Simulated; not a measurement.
# Pd: stress in a strained cell

Aim: deform Pd (zz strain of -1 %) and compute stress, forces and field gradients with LAPW, PAW and all-electron datasets made for the crystal.

Program: an electronic-structure code. Level of theory: DFT PBE, scalar-relativistic. These are calculated values, not measurements.

## (1) The structure to begin with

The structure is cubic, space group Fm-3m (No. 225). The conventional cell has a = 3.890 Å, b = 3.890 Å, c = 3.890 Å, α = 90.00°, β = 90.00°, γ = 90.00°. Around Pd (site symmetry m-3m) lie 12 Pd at 2.75 Å.

Structure file:

```xyz
1
Lattice="0.0000 1.9449 1.9449 1.9449 0.0000 1.9449 1.9449 1.9449 0.0000" Properties=species:S:1:pos:R:3 pbc="T T T"
Pd    0.0000    0.0000    0.0000
```

## (2) The deformed structure

Space group Fm-3m before, I4/mmm after.

## (3) Full-potential LAPW

File input.yaml:

```yaml
crystal:
  lattice:
    - [0.0, 1.9449, 1.925451]
    - [1.9449, 0.0, 1.925451]
    - [1.9449, 1.9449, 0.0]
  atoms:
    - { symbol: Pd, position: [0.0, 0.0, 0.0] }
kpoints:
  mp_grid: { grid: [18, 18, 18] }
  band_path:
    path:
      - [0.0, 0.0, 0.0]
      - [0.0, 0.5, 0.5]
      - [0.25, 0.75, 0.5]
      - [0.0, 0.5, 0.0]
      - [0.0, 0.0, 0.0]
      - [0.5, 0.5, 0.0]
      - [0.3775380063, 0.6224619937, 0.0]
      - [-0.3775380063, 0.3775380063, 0.0]
      - [0.0, 0.0, 0.0]
    npoints: 5
scf:
  occupations: { method: fermi_dirac, width: 0.05 }
hamiltonian:
  xc: pbe
  pseudopotentials: { kind: all_electron, lapw: { basis_error: 0.00025 } }
output:
  forces: true
  stress: true
  eigenvalues: true
```

Run with:

```
$ dft run input.yaml --threads 1 --pin off --max-ram 3072MiB --backend cpu --events-out ev --progress --plain --runs-dir out
```

Output, shortened:

```text
LAPW: plane waves up to 9.018 Å⁻¹, error target 2.5e-4 eV per atom; small_component_spin mean_spin; Pd in spheres of 1.368 Å, 28 of its electrons in bands, Dirac shells []
[...]
Pseudopotentials: kind: all_electron
Pseudopotential: Pd, LAPW, valence charge 28, Koelling and Harmon's equation, gaussian nucleus
Functional definition: PBE
[...]
Crystal: 1 atoms, lattice volume = 14.567 Å³
Basis set: ecut = 309.8603929659131 eV, 169 PW (Γ), exchange–correlation at level 2
Bands: 18, of which v1, the nominal top of the filled ones, is band 14 counted from 1 (13 counted from 0)
Symmetry: 16 space group operations
Space group: I4/mmm (ITA 139), of the structure as read, at distance tolerance 2.4e-5 Å
k-points: 480 of 5832
[...]
SCF iter   1: F=—  HF=-137307.556988 eV  |F-HF|=—  |Δ(HF+E_count)|=         —  Δρ=5.07e-2  dr2=2.08e-1  ethr=7.40e-4  ⟨swp⟩=2.8  Hψ=55343  notcnv=0
[...]
the basis was enlarged: its passes take 821.9 KiB over the memory plan, 1 of 1 planned eigensolver slots
[...]
SCF iter   6: F=-137306.669826 eV  HF=-137306.669826 eV  |F-HF|=2.05e-8  |Δ(HF+E_count)|=   1.33e-6  Δρ=6.43e-6  dr2=3.45e-9  ethr=4.64e-9  ⟨swp⟩=3.0  Hψ=25278  notcnv=0
[...]
NSCF: frozen V_eff on 41 k-points
SCF converged after 6 iterations
Free energy (F): -137306.669826 eV
[...]
E sigma→0 (E₀):  -137306.660953 eV
Entropy (-TS):   -0.017747 eV (-17.747 meV/atom)
Fermi energy:    21.862916 eV
[...]
--- Forces (eV/Å), atoms counted from 1 ---
  atom   1  Pd    -0.00000000     0.00000000    -0.00000000
[...]
--- Stress (GPa, compression-positive) ---
        9.463357       0.000000       0.000000
        0.000000       9.463357       0.000000
        0.000000       0.000000      10.082141
  P = ⅓ Tr σ = 9.6696 GPa (96.696 kbar)
--- Band table (eV; the first three rows and the last of 480) ---
  k-point 0: bands = ["-302.5032", "-302.5032", "-302.4993", "-302.4821", "-302.4805", "-62.3092", "-27.8021", "-27.7996", "-27.7996", "14.6097", "18.9277", "18.9277", "19.0223", "20.5543", "20.6539", "38.8743", "43.5714", "43.5714"]
[...]
```

Wall time 50 s (1 thread of Arm Neoverse V1, shared host); peak memory 0.72 GiB.

In short: pressure 9.67 GPa; no gap.

## (4) Frozen-core PAW

File input.yaml:

```yaml
crystal:
  lattice:
    - [0.0, 1.9449, 1.925451]
    - [1.9449, 0.0, 1.925451]
    - [1.9449, 1.9449, 0.0]
  atoms:
    - { symbol: Pd, position: [0.0, 0.0, 0.0] }
kpoints:
  mp_grid: { grid: [18, 18, 18] }
scf:
  occupations: { method: fermi_dirac, width: 0.05 }
hamiltonian:
  xc: pbe
  pseudopotentials: { kind: paw }
output:
  forces: true
  stress: true
  eigenvalues: true
  efg: { contact_densities: true }
```

Run with:

```
$ dft run input.yaml --threads 1 --pin off --max-ram 3072MiB --backend cpu --events-out ev --progress --plain --runs-dir out
```

Output, shortened:

```text
Pd: output.efg is read without spin–orbit coupling, which moves field gradients at and beside such atoms by some per cent and up to a factor of two; PAW files take it under magnetization.noncollinear and magnetization.spin_orbit
[...]
Pseudopotentials: kind: paw
Pseudopotential: Pd, paw, valence charge 18, recommended cutoff 420 eV (normal)
[... 1 set-up line as earlier in the session ...]
[...]
Crystal: 1 atoms, lattice volume = 14.567 Å³
Basis set: ecut = 420 eV, 283 PW (Γ), exchange–correlation on 40×40×40 points (8 copies of the dense FFT grid, shifted against one another)
Bands: 13, of which v1, the nominal top of the filled ones, is band 9 counted from 1 (8 counted from 0)
[... 2 set-up lines as earlier in the session ...]
k-points: 480 of 5832
[...]
SCF converged after 6 iterations
Free energy (F): -6972.839526 eV
[...]
E sigma→0 (E₀):  -6972.830658 eV
Entropy (-TS):   -0.017736 eV (-17.736 meV/atom)
Fermi energy:    20.158814 eV
[...]
--- Forces (eV/Å), atoms counted from 1 ---
  atom   1  Pd     0.00000000     0.00000000     0.00000000
[...]
--- Stress (GPa, compression-positive) ---
        9.562340       0.000000       0.000000
        0.000000       9.562340       0.000000
        0.000000      -0.000000      10.180005
  P = ⅓ Tr σ = 9.7682 GPa (97.682 kbar)
--- PAW observables at the nuclei: V_zz in 10²¹ V/m², potentials from the cell's mean, atoms counted from 1 ---
  atom   1  Pd V_zz =    +0.181980   η = 0.0000   by run symmetry: allowed
            electrostatic potential = -7256.121958 V   contact ρ = 865656.226981 e/Å³
--- Band table (eV; the first three rows and the last of 480) ---
  k-point 0: bands = ["-64.0149", "-29.5077", "-29.5049", "-29.5049", "12.9045", "17.2232", "17.2232", "17.3179", "18.8495", "18.9489", "37.1789", "41.8701", "41.8701"]
[...]
```

Wall time 6.2 s (1 thread of Arm Neoverse V1, shared host); peak memory 0.38 GiB.

This run gives: pressure 9.77 GPa; no gap; Vzz Pd 0.18 (η = 0.00) (10²¹ V/m²).

## (5) All-electron PAW on datasets made for the crystal

input.yaml: that of step 4 with these lines changed.

```diff
@@ -13,3 +13,3 @@
   xc: pbe
-  pseudopotentials: { kind: paw }
+  pseudopotentials: { kind: all_electron, datasets: crystal }
 output:
```

Run with:

```
$ dft run input.yaml --threads 1 --pin off --max-ram 3072MiB --backend cpu --events-out ev --progress --plain --runs-dir out
```

Output, shortened:

```text
[...]
Pd: output.efg is read without spin–orbit coupling, which moves field gradients at and beside such atoms by some per cent and up to a factor of two; PAW files take it under magnetization.noncollinear and magnetization.spin_orbit
[...]
[... 1 set-up line as earlier in the session ...]
Pseudopotential: Pd, paw, valence charge 18, recommended cutoff 280 eV (normal), Koelling and Harmon's equation, gaussian nucleus
[... 1 set-up line as earlier in the session ...]
[...]
Crystal: 1 atoms, lattice volume = 14.567 Å³
Basis set: ecut = 280 eV, 169 PW (Γ), exchange–correlation on 30×30×32 points (8 copies of the dense FFT grid, shifted against one another)
Bands: 9, of which v1, the nominal top of the filled ones, is band 5 counted from 1 (4 counted from 0)
[... 2 set-up lines as earlier in the session ...]
k-points: 480 of 5832
[...]
Fermi energy:    21.863030 eV
[...]
  The terms above E_closure are by the made datasets' own strengths, without shells solved beside the bands.
--- Forces (eV/Å), atoms counted from 1 ---
  atom   1  Pd     0.00000000     0.00000000     0.00000000
[...]
--- Stress (GPa, compression-positive) ---
        9.466855       0.000000       0.000000
        0.000000       9.466855       0.000000
        0.000000       0.000000      10.086178
  P = ⅓ Tr σ = 9.6733 GPa (96.733 kbar)
  It holds what live shells' own plane waves past their cutoff add
--- PAW observables at the nuclei: V_zz in 10²¹ V/m², potentials from the cell's mean, atoms counted from 1 ---
  atom   1  Pd V_zz =    +0.184992   η = 0.0000   by run symmetry: allowed
            electrostatic potential = -7256.173067 V   contact ρ = 865666.140404 e/Å³
--- Band table (eV; the first three rows and the last of 480) ---
  k-point 0: bands = ["14.6097", "18.9278", "18.9278", "19.0225", "20.5544", "20.6539", "38.8741"]
[...]
```

Run time: 20 s. Hardware: 1 thread of Arm Neoverse V1, shared host; peak memory 0.54 GiB.

Result: pressure 9.67 GPa; no gap; Vzz Pd 0.18 (η = 0.00) (10²¹ V/m²).

## (6) Side by side

Stress (GPa, compression positive):

```csv
method,xx,yy,zz,yz,xz,xy
LAPW,9.46,9.46,10.08,0.00,0.00,0.00
PAW,9.56,9.56,10.18,0.00,0.00,0.00
crystal datasets,9.47,9.47,10.09,0.00,0.00,0.00
```

| method | pressure (GPa) | Vzz Pd (10²¹ V/m²) | SCF cycles, all passes |
| --- | --- | --- | --- |
| LAPW | 9.67 | – | 6 |
| PAW | 9.77 | 0.18 | 6 |
| crystal datasets | 9.67 | 0.18 | 8 |

## (7) Summary of results

```
                                 quantity                                           value
                                 pressure  LAPW 9.67, PAW 9.77, crystal datasets 9.67 GPa
largest shear or deviatoric stress (LAPW)                                        0.41 GPa
```

What this shows: The largest part of the stress beyond the pressure is 0.41 GPa in size, in the zz component. No run of the undeformed cell stands beside it, so the pressure holds what the given cell had before the change. PAW: stress within 0.10 GPa of LAPW. Crystal datasets: stress within 0.01 GPa of LAPW.
